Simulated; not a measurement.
# Sc3V: a trial structure relaxed

Where does Sc3V go from the start given, structure listed in a database for this formula (P6_3/mmc, No. 194)?

Computed with an electronic-structure code (DFT PBE, scalar-relativistic, plane waves, PAW, unless a step's input says otherwise).

1 further run of the same task is left out (it didn't finish).

### 1 The structure to begin with

Symmetry: P6_3/mmc, No. 194, hexagonal system. The conventional cell has a = 6.334 Å, b = 6.334 Å, c = 4.923 Å, α = 90.00°, β = 90.00°, γ = 120.00°. Sc (site symmetry mm2) is surrounded by 4 V at 3.04 to 3.17 Å and 8 Sc at 3.08 to 3.25 Å. V (site symmetry -6m2) is surrounded by 12 Sc at 3.04 to 3.17 Å.

As a file:

```
Sc V
1.0
     6.33422    0.00000    0.00000
    -3.16711    5.48560    0.00000
     0.00000    0.00000    4.92338
Sc V
6 2
Direct
  0.34250 0.17125 0.75000
  0.82875 0.17125 0.75000
  0.82875 0.65750 0.75000
  0.65750 0.82875 0.25000
  0.17125 0.82875 0.25000
  0.17125 0.34250 0.25000
  0.66667 0.33333 0.25000
  0.33333 0.66667 0.75000
```

### 2 Probe: one point at the start

input.yaml reads:

```yaml
crystal:
  lattice:
    - [6.3342219285, 0.0, 0.0]
    - [-3.1671109642, 5.4855971033, 0.0]
    - [0.0, 0.0, 4.923376]
  atoms:
    - { symbol: Sc, position: [0.3425, 0.17125, 0.75] }
    - { symbol: Sc, position: [0.82875, 0.17125, 0.75] }
    - { symbol: Sc, position: [0.82875, 0.6575, 0.75] }
    - { symbol: Sc, position: [0.6575, 0.82875, 0.25] }
    - { symbol: Sc, position: [0.17125, 0.82875, 0.25] }
    - { symbol: Sc, position: [0.17125, 0.3425, 0.25] }
    - { symbol: V, position: [0.66666667, 0.33333333, 0.25], spin: 2.0 }
    - { symbol: V, position: [0.33333333, 0.66666667, 0.75], spin: 2.0 }
basis:
  ecutwfc: 420
kpoints:
  mp_grid: { grid: [3, 3, 4] }
hamiltonian:
  xc: pbe
scf:
  occupations: { method: gaussian, width: 0.1 }
  lower_state_search: "off"
output:
  forces: true
  stress: true
  eigenvalues: true
  populations: true
magnetization:
  spin_polarized: true
```

Launch:

```
dft run input.yaml --threads 1 --pin off --max-ram 2560MiB --backend cpu --events-out ev --progress --plain --runs-dir out
```

Log, cut to the lines that bear on the results:

```text
Warning: RAYON_NUM_THREADS=1 ignored (pool sized by the plan → 1); use --threads N
[...]
Pseudopotentials: kind: paw
Pseudopotential: Sc, paw, valence charge 11, recommended cutoff 420 eV (normal), Sc.paw
Pseudopotential: V, paw, valence charge 13, recommended cutoff 420 eV (normal), V.paw
Functional definition: PBE
[...]
Crystal: 8 atoms, lattice volume = 171.072 Å³
Basis set: ecut = 420 eV, 3401 PW (Γ), exchange–correlation on 90×90×72 points (8 copies of the dense FFT grid, shifted against one another)
Bands: 58, of which v1, the nominal top of the filled ones, is band 46 counted from 1 (45 counted from 0)
Symmetry: 24 space group operations
Space group: P63/mmc (ITA 194), of the structure as read, at distance tolerance 5.6e-5 Å
Magnetic group: BNS 194.263 (UNI 1493), of the structure as read, at distance tolerance 5.6e-5 Å
k-points: 9 of 36
[...]
Starting moments: Σ|m| = 4 μB on 2 of 8 sites
[...]
SCF iter   1: F=—  HF=-18638.666249 eV  |F-HF|=—  |Δ(HF+E_count)|=         —  Δρ=2.38e-2 (↑2.14e-2 ↓2.38e-2)  dr2=6.30e0  dr2_m=1.92e-1  M=3.679 μB ∫|m|=4.730 μB  β_m=1.00  ethr=3.10e-3  ⟨swp⟩=6.5  Hψ=3861  notcnv=0
[...]
spin=Collinear: Kerker preconditioning applied to the charge; magnetization (m = ρ↑ − ρ↓) channel mixes plain (no charge-response kernel on spin).
[...]
SCF converged after 14 iterations
Magnetization: 2.8577 μB (47.4288 up, 44.5712 down)
Absolute magnetization: 5.1763 μB (∫|ρ↑−ρ↓|, with the PAW one-centre terms)
Spin contamination: 0.8786 ħ² per cell (⟨S²⟩ above its minimum at these occupations)
[...]
Free energy (F): -18638.266656 eV
[...]
E sigma→0 (E₀):  -18638.239620 eV
Entropy (-TS):   -0.054072 eV (-6.759 meV/atom)
Fermi energy:    10.686474 eV
[...]
--- Forces (eV/Å), atoms counted from 1 ---
  atom   1  Sc    -0.00204979    -0.00118345     0.00000000
  atom   2  Sc     0.00204979    -0.00118345     0.00000000
  atom   3  Sc     0.00000000     0.00236690     0.00000000
  atom   4  Sc     0.00204979     0.00118345     0.00000000
  atom   5  Sc    -0.00204979     0.00118345     0.00000000
  atom   6  Sc    -0.00000000    -0.00236690     0.00000000
  atom   7  V      0.00000000    -0.00000000     0.00000000
  atom   8  V     -0.00000000     0.00000000     0.00000000
[...]
--- Stress (GPa, compression-positive) ---
        0.556524      -0.000000       0.000000
       -0.000000       0.556524       0.000000
        0.000000       0.000000      -0.126430
  P = ⅓ Tr σ = 0.3289 GPa (3.289 kbar)
--- Band table (eV; the first three rows and the last of 18) ---
[...]
--- Löwdin populations: 8 sites ---
  site symbol       q [e]    m [muB]
     0     Sc     10.8874    -0.2125
     1     Sc     10.8874    -0.2125
     2     Sc     10.8874    -0.2125
     3     Sc     10.8874    -0.2125
     4     Sc     10.8874    -0.2125
     5     Sc     10.8874    -0.2125
     6      V     12.8366     2.0826
     7      V     12.8366     2.0826
  spilling = 0.010894 (of n_electrons = 92.000000)
```

Run time: 26 s. Hardware: 1 thread of Intel Xeon Platinum 8259CL at 2.50GHz (Skylake/Cascade Lake), shared host; peak memory 0.57 GiB.

Per atom:

```tsv
atom	moment in the atom's sphere (μB)	Löwdin electrons
Sc1	-0.13	10.89
Sc2	-0.13	10.89
Sc3	-0.13	10.89
Sc4	-0.13	10.89
Sc5	-0.13	10.89
Sc6	-0.13	10.89
V7	1.79	12.84
V8	1.79	12.84
```

The Löwdin counts miss 1.00 of the 92 electrons, which the atomic orbitals do not span, so they are no charges.

Read-out: pressure 0.3 GPa, largest force 0.00 eV/Å, gap on this mesh none (metal). By this gap the next run takes a mesh of 6×6×8.

### 3 The relaxation

input.yaml reads:

```yaml
crystal:
  lattice:
    - [6.3342219285, 0.0, 0.0]
    - [-3.1671109642, 5.4855971033, 0.0]
    - [0.0, 0.0, 4.923376]
  atoms:
    - { symbol: Sc, position: [0.3425, 0.17125, 0.75], spin: -0.15 }
    - { symbol: Sc, position: [0.82875, 0.17125, 0.75], spin: -0.15 }
    - { symbol: Sc, position: [0.82875, 0.6575, 0.75], spin: -0.15 }
    - { symbol: Sc, position: [0.6575, 0.82875, 0.25], spin: -0.15 }
    - { symbol: Sc, position: [0.17125, 0.82875, 0.25], spin: -0.15 }
    - { symbol: Sc, position: [0.17125, 0.3425, 0.25], spin: -0.15 }
    - { symbol: V, position: [0.66666667, 0.33333333, 0.25], spin: 1.97 }
    - { symbol: V, position: [0.33333333, 0.66666667, 0.75], spin: 1.97 }
basis:
  ecutwfc: 420
kpoints:
  mp_grid: { grid: [6, 6, 8] }
hamiltonian:
  xc: pbe
scf:
  occupations: { method: gaussian, width: 0.1 }
output:
  forces: true
  stress: true
  eigenvalues: true
  populations: true
magnetization:
  spin_polarized: true
relax:
  adjacent_minimum: "off"
  f_tol: 0.01
  max_steps: 80
  cell: { stress_tol: 0.05 }
```

Launch:

```
dft run input.yaml --threads 1 --pin off --max-ram 2560MiB --backend cpu --events-out ev --progress --plain --runs-dir out
```

Log:

```text
Warning: RAYON_NUM_THREADS=1 ignored (pool sized by the plan → 1); use --threads N
Engine: dft, x86_64-unknown-linux-gnu
[... 4 set-up lines as earlier in the session ...]
  parameter kappa = 0.804
  parameter beta = 0.06672455060314922
  exchange = pbe_x(kappa = kappa, mu = beta*pi^2/3)
  correlation = pbe_c(beta = beta)
Crystal: 8 atoms, lattice volume = 171.072 Å³
Basis set: ecut = 420 eV, 3401 PW (Γ), exchange–correlation on 90×90×72 points (8 copies of the dense FFT grid, shifted against one another)
Bands: 59, of which v1, the nominal top of the filled ones, is band 46 counted from 1 (45 counted from 0)
[... 2 set-up lines as earlier in the session ...]
Magnetic group: BNS 194.263 (UNI 1493), of the structure as read, at distance tolerance 5.6e-5 Å
k-points: 35 of 288
Non-local potential: Sc, projectors of the file, l = 0: 3, l = 1: 2, l = 2: 3, l = 3: 1
Non-local potential: V, projectors of the file, l = 0: 3, l = 1: 2, l = 2: 3, l = 3: 1
PAW form: soft (Blöchl's): semilocal exchange-correlation on the pseudo side does not see the compensation charge
PAW one-centre angular grid: Sc, 590 points (default); XC on 64 Gauss nodes
PAW one-centre angular grid: V, 590 points (default); XC on 64 Gauss nodes
Initial density: superposition of atomic densities (chi_scale 0.1, normalization cell)
Starting moments: Σ|m| = 4.84 μB on 8 of 8 sites
Initial wavefunctions: pseudopotential atomic-orbital guess
Functional: x = pbe(κ = 0.804, μ = 0.2195149727645171), c = pbe(β = 0.06672455060314922)
iter 1 solved again at ethr=1.97e-3 eV; its pass at ethr=3.10e-3 eV (dr2=1.82e0 eV) is discarded
SCF iter   1: F=—  HF=-18638.566158 eV  |F-HF|=—  |Δ(HF+E_count)|=         —  Δρ=2.06e-2 (↑2.06e-2 ↓1.47e-2)  dr2=1.88e0  dr2_m=1.60e-1  M=2.802 μB ∫|m|=4.216 μB  β_m=0.30  ethr=1.97e-3  ⟨swp⟩=1.0  Hψ=19306  notcnv=0
Mixer restart at iter 1: flushing history
preconditioner: auto → Kerker (q_TF=auto, 2.460 Å⁻¹)  [metal: Δε(μ)=0.003 eV  Ē_g=2.733 eV  σ=0.100 eV  W_gap=0.02  n_scr=44 (ndim 8)  ℏωp=15.0 eV  f_vac=0.000  D(μ)=13.15/eV (n_scr^D=148)]
spin=Collinear: Kerker preconditioning applied to the charge; magnetization (m = ρ↑ − ρ↓) channel mixes plain (no charge-response kernel on spin).
SCF iter   2: F=—  HF=-18638.014407 eV  |F-HF|=—  |Δ(HF+E_count)|=   5.52e-1  Δρ=1.17e-2 (↑1.17e-2 ↓1.13e-2)  dr2=1.01e0  dr2_m=5.99e-2  M=2.823 μB ∫|m|=4.307 μB  β_m=0.54  ethr=1.97e-3  ⟨swp⟩=2.1  Hψ=5067  notcnv=0  defer=3
SCF iter   3: F=—  HF=-18638.159615 eV  |F-HF|=—  |Δ(HF+E_count)|=   1.45e-1  Δρ=3.91e-3 (↑3.91e-3 ↓3.51e-3)  dr2=1.52e-1  dr2_m=3.20e-3  M=2.866 μB ∫|m|=4.525 μB  β_m=0.65  ethr=1.09e-3  ⟨swp⟩=3.3  Hψ=6535  notcnv=0  defer=15
SCF iter   4: F=—  HF=-18638.241675 eV  |F-HF|=—  |Δ(HF+E_count)|=         —  Δρ=3.57e-3 (↑3.57e-3 ↓2.61e-3)  dr2=1.89e-2  dr2_m=1.28e-2  M=3.057 μB ∫|m|=4.847 μB  β_m=0.65  ethr=1.65e-4  ⟨swp⟩=2.1  Hψ=6197  notcnv=0  defer=163
Mixer restart at iter 4: flushing history
SCF iter   5: F=—  HF=-18638.241413 eV  |F-HF|=—  |Δ(HF+E_count)|=   2.61e-4  Δρ=2.22e-3 (↑1.37e-3 ↓2.22e-3)  dr2=4.13e-3  dr2_m=4.07e-3  M=3.094 μB ∫|m|=4.941 μB  β_m=0.83  ethr=2.06e-5  ⟨swp⟩=2.0  Hψ=5064  notcnv=0  defer=168
SCF iter   6: F=—  HF=-18638.249619 eV  |F-HF|=—  |Δ(HF+E_count)|=   8.21e-3  Δρ=1.49e-3 (↑1.49e-3 ↓5.99e-4)  dr2=1.88e-3  dr2_m=1.53e-3  M=3.108 μB ∫|m|=5.038 μB  β_m=0.89  ethr=4.49e-6  ⟨swp⟩=2.3  Hψ=8005  notcnv=0  defer=210
SCF iter   7: F=—  HF=-18638.249427 eV  |F-HF|=—  |Δ(HF+E_count)|=   1.92e-4  Δρ=3.00e-4 (↑1.39e-4 ↓3.00e-4)  dr2=5.34e-4  dr2_m=3.30e-5  M=3.112 μB ∫|m|=5.096 μB  β_m=0.94  ethr=2.04e-6  ⟨swp⟩=2.0  Hψ=7168  notcnv=0  defer=167
SCF iter   8: F=—  HF=-18638.249403 eV  |F-HF|=—  |Δ(HF+E_count)|=   2.43e-5  Δρ=3.83e-4 (↑3.83e-4 ↓6.75e-5)  dr2=3.08e-4  dr2_m=6.57e-5  M=3.114 μB ∫|m|=5.119 μB  β_m=0.97  ethr=5.80e-7  ⟨swp⟩=2.0  Hψ=5127  notcnv=0  defer=169
SCF iter   9: F=—  HF=-18638.249484 eV  |F-HF|=—  |Δ(HF+E_count)|=   8.14e-5  Δρ=2.74e-4 (↑2.74e-4 ↓4.42e-5)  dr2=1.49e-4  dr2_m=3.22e-5  M=3.118 μB ∫|m|=5.131 μB  β_m=0.93  ethr=3.35e-7  ⟨swp⟩=2.0  Hψ=4792  notcnv=0  defer=169
SCF iter  10: F=—  HF=-18638.249494 eV  |F-HF|=—  |Δ(HF+E_count)|=   9.91e-6  Δρ=4.40e-5 (↑4.40e-5 ↓7.90e-6)  dr2=4.06e-6  dr2_m=7.91e-7  M=3.121 μB ∫|m|=5.141 μB  β_m=0.97  ethr=1.62e-7  ⟨swp⟩=2.0  Hψ=5135  notcnv=0  defer=169
SCF iter  11: F=—  HF=-18638.249498 eV  |F-HF|=—  |Δ(HF+E_count)|=   3.55e-6  Δρ=1.05e-5 (↑1.05e-5 ↓5.77e-6)  dr2=7.04e-8  dr2_m=9.16e-8  M=3.121 μB ∫|m|=5.142 μB  β_m=0.98  ethr=4.41e-9  ⟨swp⟩=2.0  Hψ=6543  notcnv=0  defer=169
SCF iter  12: F=-18638.249498 eV  HF=-18638.249498 eV  |F-HF|=1.25e-8  |Δ(HF+E_count)|=   5.25e-9  Δρ=2.45e-6 (↑2.45e-6 ↓6.94e-7)  dr2=1.57e-8  dr2_m=3.31e-9  M=3.121 μB ∫|m|=5.143 μB  ethr=7.65e-11  ⟨swp⟩=6.3  Hψ=15014  notcnv=0
SCF 1 converged in 12 iterations: F = -18638.249498 eV  dr2 = 1.57e-8
relax step   1: F+E_penalty+E_count = -18638.24949793 eV  Δ(F+E_penalty+E_count) = +0.000e0 eV  max|allowed force component| = 1.546e-2 eV/Å  Δτ_max = 0.0000 Å  P = +0.347 GPa  Ω = 171.072 Å³  (12 SCF iters, dr2 threshold 1.00e-7 eV, accepted)
[... 15 lines left out ...]
relax step   2: F+E_penalty+E_count = -18638.25033723 eV  Δ(F+E_penalty+E_count) = -8.393e-4 eV  max|allowed force component| = 1.535e-2 eV/Å  Δτ_max = 0.0021 Å  P = -0.199 GPa  Ω = 172.584 Å³  energy of the carried Pulay correction = -2.839e-4 eV  (6 SCF iters, dr2 threshold 5.30e-7 eV, accepted)
[... 11 lines left out ...]
relax step   3: F+E_penalty+E_count = -18638.25086569 eV  Δ(F+E_penalty+E_count) = -5.285e-4 eV  max|allowed force component| = 8.527e-4 eV/Å  Δτ_max = 0.0013 Å  P = -0.010 GPa  Ω = 172.055 Å³  energy of the carried Pulay correction = -1.848e-4 eV  (6 SCF iters, dr2 threshold 1.27e-7 eV, accepted)
[... 14 lines left out ...]
relax step   4: F+E_penalty+E_count = -18638.25105028 eV  Δ(F+E_penalty+E_count) = -1.846e-4 eV  max|allowed force component| = 8.446e-4 eV/Å  Δτ_max = 0.0000 Å  P = -0.010 GPa  Ω = 172.055 Å³  stress off target by 2.84e-2 GPa  SCF on the basis re-selected at this cell (its energy is not comparable with the rows above)  (8 SCF iters)
basis re-selected at this cell: Δ(F+E_penalty+E_count) = -1.846e-4 eV, ΔP = -0.000 GPa vs the last step (what re-selecting the basis moved, of the pressure what is left beyond the Pulay correction that the steps carried, after the strain that the cell walked since its last selection, with what the two solves' SCF thresholds leave and, on support functions, any second-order correction that the steps lacked; it is no measure of the basis error at this ecutwfc). This SCF's stress stands 2.84e-2 GPa from its target on what of the cell is left free (relax.cell.stress_tol is 5.00e-2 GPa) and its largest allowed force component is 8.45e-4 eV/Å (relax.f_tol is 1.00e-2 eV/Å): within both
SCF converged after 8 iterations
Magnetization: 3.1791 μB (47.5895 up, 44.4105 down)
Absolute magnetization: 5.2107 μB (∫|ρ↑−ρ↓|, with the PAW one-centre terms)
Spin contamination: 0.8024 ħ² per cell (⟨S²⟩ above its minimum at these occupations)
Per-site moments (μB) at R_I (Å): [(-0.11176881828765899, 1.253715944155299), (-0.11176881828765915, 1.253715944155299), (-0.11176881828765928, 1.253715944155299), (-0.11176881828765872, 1.2537159441552992), (-0.11176881828765907, 1.253715944155299), (-0.11176881828765974, 1.253715944155299), (1.8412749998943148, 1.253715944155299), (1.8412749998943145, 1.253715944155299)]
Free energy (F): -18638.251050 eV
Harris-Foulkes:  -18638.251050 eV  (|F-HF|=3.64e-12)
Internal energy: -18638.192113 eV  (E = F + TS)
E sigma→0 (E₀):  -18638.221582 eV
Entropy (-TS):   -0.058937 eV (-7.367 meV/atom)
Fermi energy:    10.574671 eV
--- Per-component energies (eV) ---
  E_band       = -1360.980479
  E_kinetic    = 2232.469169
  E_local      = -7237.203782  (includes V_loc(G=0)·N_el)
  E_nonlocal   = 414.704188
  E_hartree    = 2713.166087
  E_xc         = -883.649729
  E_vxc        = -1101.212055  (∫ρ·V_xc dr)
  E_paw        = -7961.435246  (= ΣΔE_a)
  E_vpaw       = -1096.070838  (= ΣTr[D̂ρ^β])
  E_aug_tail   = 0.000602  (compensation charges beyond the density's cutoff)
  E_ewald      = -7916.243403
  E_smearing   = -0.058937  (= −TS)
  E_closure    = -0.000000  (closes the sum)
  Σ components = -18638.251050   (vs F -18638.251050, Δ=0.00e0)
--- Forces (eV/Å), atoms counted from 1 ---
  atom   1  Sc     0.00073147     0.00042231     0.00000000
  atom   2  Sc    -0.00073147     0.00042231     0.00000000
  atom   3  Sc    -0.00000000    -0.00084462     0.00000000
  atom   4  Sc    -0.00073147    -0.00042231     0.00000000
  atom   5  Sc     0.00073147    -0.00042231     0.00000000
  atom   6  Sc     0.00000000     0.00084462     0.00000000
  atom   7  V      0.00000000     0.00000000     0.00000000
  atom   8  V     -0.00000000    -0.00000000     0.00000000
  max |Σ_I F_I| component: 4.66e-18 eV/Å
--- Stress (GPa, compression-positive) ---
       -0.001502      -0.000000       0.000000
       -0.000000      -0.001502       0.000000
        0.000000       0.000000      -0.028393
  P = ⅓ Tr σ = -0.0105 GPa (-0.105 kbar)
--- Band table (eV; the first three rows and the last of 70) ---
  k-point 0 ↑: bands = ["-53.9771", "-53.9769", "-38.5851", "-38.5225", "-38.5225", "-38.5102", "-38.4862", "-38.4862", "-27.8319", "-27.8319", "-27.8302", "-27.8302", "-27.8024", "-27.8009", "-17.4297", "-17.4173", "-17.3158", "-17.2727", "-17.2727", "-17.2687", "-17.2687", "-17.2410", "-17.2410", "-17.1498", "-17.0761", "-17.0761", "-17.0141", "-17.0042", "-17.0042", "-16.9916", "-16.9916", "-16.9880", "5.0851", "8.2984", "8.6746", "8.7266", "8.7266", "9.0332", "9.0332", "9.0991", "9.2444", "9.2444", "9.6670", "9.8834", "10.0699", "10.0699", "10.4445", "10.4445", "11.2079", "11.2079", "11.4158", "11.6376", "11.6717", "11.9847", "11.9847", "12.0911", "12.0911", "12.1116", "12.1413"]
[... 3 lines left out ...]
--- Relaxed structure (3 steps of the walk, 3 accepted, 1 SCFs on fresh bases) ---
  F+E_penalty+E_count = -18638.25105028 eV   max|allowed force component| = 8.446e-4 eV/Å   (the final SCF, on the basis selected at the relaxed cell)
  cell:  # Å, volume = 172.0549 Å³
    - [6.354321915986475, -2.8959036117292197e-11, 0.0]
    - [-3.1771609579681583, 5.503004203082974, 0.0]
    - [0.0, 0.0, 4.920372591279397]
  atoms:
    - { symbol: Sc, position: [0.3423659898553713, 0.17118299492768563, 0.7499999999999999] }
    - { symbol: Sc, position: [0.8288170050723142, 0.17118299492768566, 0.7499999999999999] }
    - { symbol: Sc, position: [0.8288170050723143, 0.6576340101446286, 0.7499999999999999] }
    - { symbol: Sc, position: [0.6576340101446286, 0.8288170050723143, 0.24999999999999997] }
    - { symbol: Sc, position: [0.17118299492768557, 0.828817005072314, 0.24999999999999997] }
    - { symbol: Sc, position: [0.17118299492768563, 0.3423659898553712, 0.24999999999999997] }
    - { symbol: V, position: [0.6666666666666666, 0.3333333333333333, 0.24999999999999997] }
    - { symbol: V, position: [0.3333333333333333, 0.6666666666666665, 0.7499999999999999] }
--- Löwdin populations: 8 sites ---
  site symbol       q [e]    m [muB]
     0     Sc     10.8871    -0.1799
     1     Sc     10.8871    -0.1799
     2     Sc     10.8871    -0.1799
     3     Sc     10.8871    -0.1799
     4     Sc     10.8871    -0.1799
     5     Sc     10.8871    -0.1799
     6      V     12.8394     2.1302
     7      V     12.8394     2.1302
  spilling = 0.010852 (of n_electrons = 92.000000)
```

Run time: 6 min. Hardware: 1 thread of Intel Xeon Platinum 8259CL at 2.50GHz (Skylake/Cascade Lake), shared host; peak memory 0.92 GiB.

Relaxation path:

| step | E - E(step 1) (eV/cell) | largest force component (eV/Å) | pressure (GPa) | volume (Å³) |
| --- | --- | --- | --- | --- |
| 1 | 0.0000 | 0.0155 | 0.35 | 171.07 |
| 2 | -0.0008 | 0.0154 | -0.20 | 172.58 |
| 3 | -0.0014 | 0.0009 | -0.01 | 172.05 |
| 4 | -0.0016 | 0.0008 | -0.01 | 172.05 |

Step 1 is the start. Step 4 repeats the geometry before it on a plane-wave basis chosen anew for that cell, so its energy need not be comparable with the rows above.

|  | before | after | change |
| --- | --- | --- | --- |
| a (Å) | 6.334 | 6.354 | +0.3 % |
| b (Å) | 6.334 | 6.354 | +0.3 % |
| c (Å) | 4.923 | 4.920 | -0.1 % |
| volume (Å³/atom) | 21.38 | 21.51 | +0.6 % |
| shortest distance (Å) | 3.037 | 3.039 | +0.1 % |
| space group (0.01 Å) | P6_3/mmc | P6_3/mmc | same |

Forces and stress were held to the start's 24 operations: a distortion of lower symmetry was not tested.

Per atom:

```tsv
atom	moment in the atom's sphere (μB)	Löwdin electrons
Sc1	-0.11	10.89
Sc2	-0.11	10.89
Sc3	-0.11	10.89
Sc4	-0.11	10.89
Sc5	-0.11	10.89
Sc6	-0.11	10.89
V7	1.84	12.84
V8	1.84	12.84
```

The Löwdin counts miss 1.00 of the 92 electrons, which the atomic orbitals do not span, so they are no charges.

### 4 Results

Formation energies count from the elements, computed with the same settings in runs not shown here.

| quantity | value |
| --- | --- |
| cell | a = 6.354 Å, b = 6.354 Å, c = 4.920 Å, α = 90.00°, β = 90.00°, γ = 120.00° |
| space group | P6_3/mmc (No. 194) |
| volume | 21.51 Å³/atom |
| gap on the mesh | none (metal) |
| formation energy from the elements | +0.183 eV/atom |
| largest moment | 1.84 μB |

In words: The space group stayed P6_3/mmc, and from the first guess the volume went from 21.38 to 21.51 Å³/atom. The formation energy of +0.18 eV/atom is positive, so the elements lie lower than this structure; another structure of the compound can lie lower.
